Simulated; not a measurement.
A first try at a check of PAW against all-electron LAPW of Li3Al, space group I4/mmm, using the DFT code, driven from Python.

`li3al_paw_lapw.py`:
```python
"""PAW against all-electron LAPW for Li3Al."""

import dft as az
import numpy as np


def count_gap(report):
    # lowest empty less highest filled band, counting bands; zero where they overlap
    return max(report.get("gap_by_band_count_ev") or 0.0, 0.0)

li3al = (
    az.Lattice.of((-1.951512, 1.951512, 4.367653), (1.951512, -1.951512, 4.367653), (1.951512, 1.951512, -4.367653))
    .atom("Li", (0.75, 0.25, 0.5))
    .atom("Li", (0.25, 0.75, 0.5))
    .atom("Li", (0.5, 0.5, 0.0))
    .atom("Al", (0.0, 0.0, 0.0))
)

calculation = (
    li3al.calculation()
    .functional("pbesol")
    .kpoints(8)
    .occupations("Fermi-Dirac")
    .scf(extra_bands=-2)
    .stress()
    .forces()
    .band_table()
)
variants = {
    "PAW": calculation.pseudopotentials("paw"),
    "LAPW": calculation.pseudopotentials("all_electron", lapw=True),
}
# totals differ by the cores that each treatment holds, so compare what does not depend on them
rows = []
for label, variant in variants.items():
    report = variant.run(threads=1, pin="off").report
    levels = np.array(report["eigenvalues_ev"][0]) - report["fermi_energy_ev"]
    print(label, "levels at the first k-point near E_F:", np.round(levels[np.abs(levels) < 5], 3))
    rows.append((label, report["n_electrons"], np.trace(report["stress_gpa"]) / 3, float(np.abs(report["forces_ev_ang"]).max()), count_gap(report)))
lines = [",".join(["treatment", "electrons in bands", "P GPa", "max force component eV/A", "gap by band count eV"])] + [",".join(f"{v:.4f}" if isinstance(v, float) else str(v) for v in row) for row in rows]
print("\n".join(lines))
with open("paw_lapw.csv", "w") as handle:
    handle.write("\n".join(lines) + "\n")
```

```console
$ python li3al_paw_lapw.py
Traceback (most recent call last):
  File "li3al_paw_lapw.py", line 36, in <module>
    report = variant.run(threads=1, pin="off").report
             ~~~~~~~~~~~^^^^^^^^^^^^^^^^^^^^^^
  ...
dft.RefusalError: YAML parse error: error: line 19 column 18: invalid u64
  --> <input>:19:18
   |
17 |     kind: paw
18 | scf:
19 |   n_extra_bands: -2
   |                  ^ invalid u64
20 |   occupations:
21 |     method: fermi_dirac
   |
```
(Library frames cut from the traceback.)

Why does it end like this?

The fault: a negative count of extra bands. Mended:

The script, `li3al_paw_lapw.py`:
```python
"""PAW against all-electron LAPW for Li3Al."""

import dft as az
import numpy as np


def count_gap(report):
    # lowest empty less highest filled band, counting bands; zero where they overlap
    return max(report.get("gap_by_band_count_ev") or 0.0, 0.0)

li3al = (
    az.Lattice.of((-1.951512, 1.951512, 4.367653), (1.951512, -1.951512, 4.367653), (1.951512, 1.951512, -4.367653))
    .atom("Li", (0.75, 0.25, 0.5))
    .atom("Li", (0.25, 0.75, 0.5))
    .atom("Li", (0.5, 0.5, 0.0))
    .atom("Al", (0.0, 0.0, 0.0))
)

calculation = (
    li3al.calculation()
    .functional("pbesol")
    .kpoints(8)
    .occupations("Fermi-Dirac")
    .stress()
    .forces()
    .band_table()
)
variants = {
    "PAW": calculation.pseudopotentials("paw"),
    "LAPW": calculation.pseudopotentials("all_electron", lapw=True),
}
# totals differ by the cores that each treatment holds, so compare what does not depend on them
rows = []
for label, variant in variants.items():
    report = variant.run(threads=1, pin="off").report
    levels = np.array(report["eigenvalues_ev"][0]) - report["fermi_energy_ev"]
    print(label, "levels at the first k-point near E_F:", np.round(levels[np.abs(levels) < 5], 3))
    rows.append((label, report["n_electrons"], np.trace(report["stress_gpa"]) / 3, float(np.abs(report["forces_ev_ang"]).max()), count_gap(report)))
lines = [",".join(["treatment", "electrons in bands", "P GPa", "max force component eV/A", "gap by band count eV"])] + [",".join(f"{v:.4f}" if isinstance(v, float) else str(v) for v in row) for row in rows]
print("\n".join(lines))
with open("paw_lapw.csv", "w") as handle:
    handle.write("\n".join(lines) + "\n")
```

After the fix:

```console
$ python li3al_paw_lapw.py
DeckWarning: basis.ecutwfc = 420 eV, auto-derived from the records' recommended cutoffs: set by Li (normal level)
PAW levels at the first k-point near E_F: [-0.346  2.472  2.472  2.691  3.879  3.879]
LAPW levels at the first k-point near E_F: [-0.346  2.473  2.473  2.691  3.883  3.883]
treatment,electrons in bands,P GPa,max force component eV/A,gap by band count eV
PAW,12.0000,-0.0447,0.0000,0.0000
LAPW,20.0000,-0.0499,0.0000,0.0000
```
(Warnings from the package without file and line.)

What to keep in mind:
- The computed bands are complete only to about 3.2 eV above the Fermi level.
- The mesh is modest for a metal, so energies can be off by several to tens of meV an atom and pressures by half a GPa or more; differences at equal mesh fare better.
- A gap by band count of zero or less means overlapping bands, a metal.
- The structure comes from a database of computed cells and needn't be a stable or known phase.
- Gaps and levels are Kohn-Sham values on a finite set of k-points.
- Pressure is positive in compression; the treatments may keep other shells as core, so totals and counts of electrons can differ.
- Timing: 11 s on 1 thread of Arm Neoverse V1, on a shared host, peak memory 0.44 GiB.
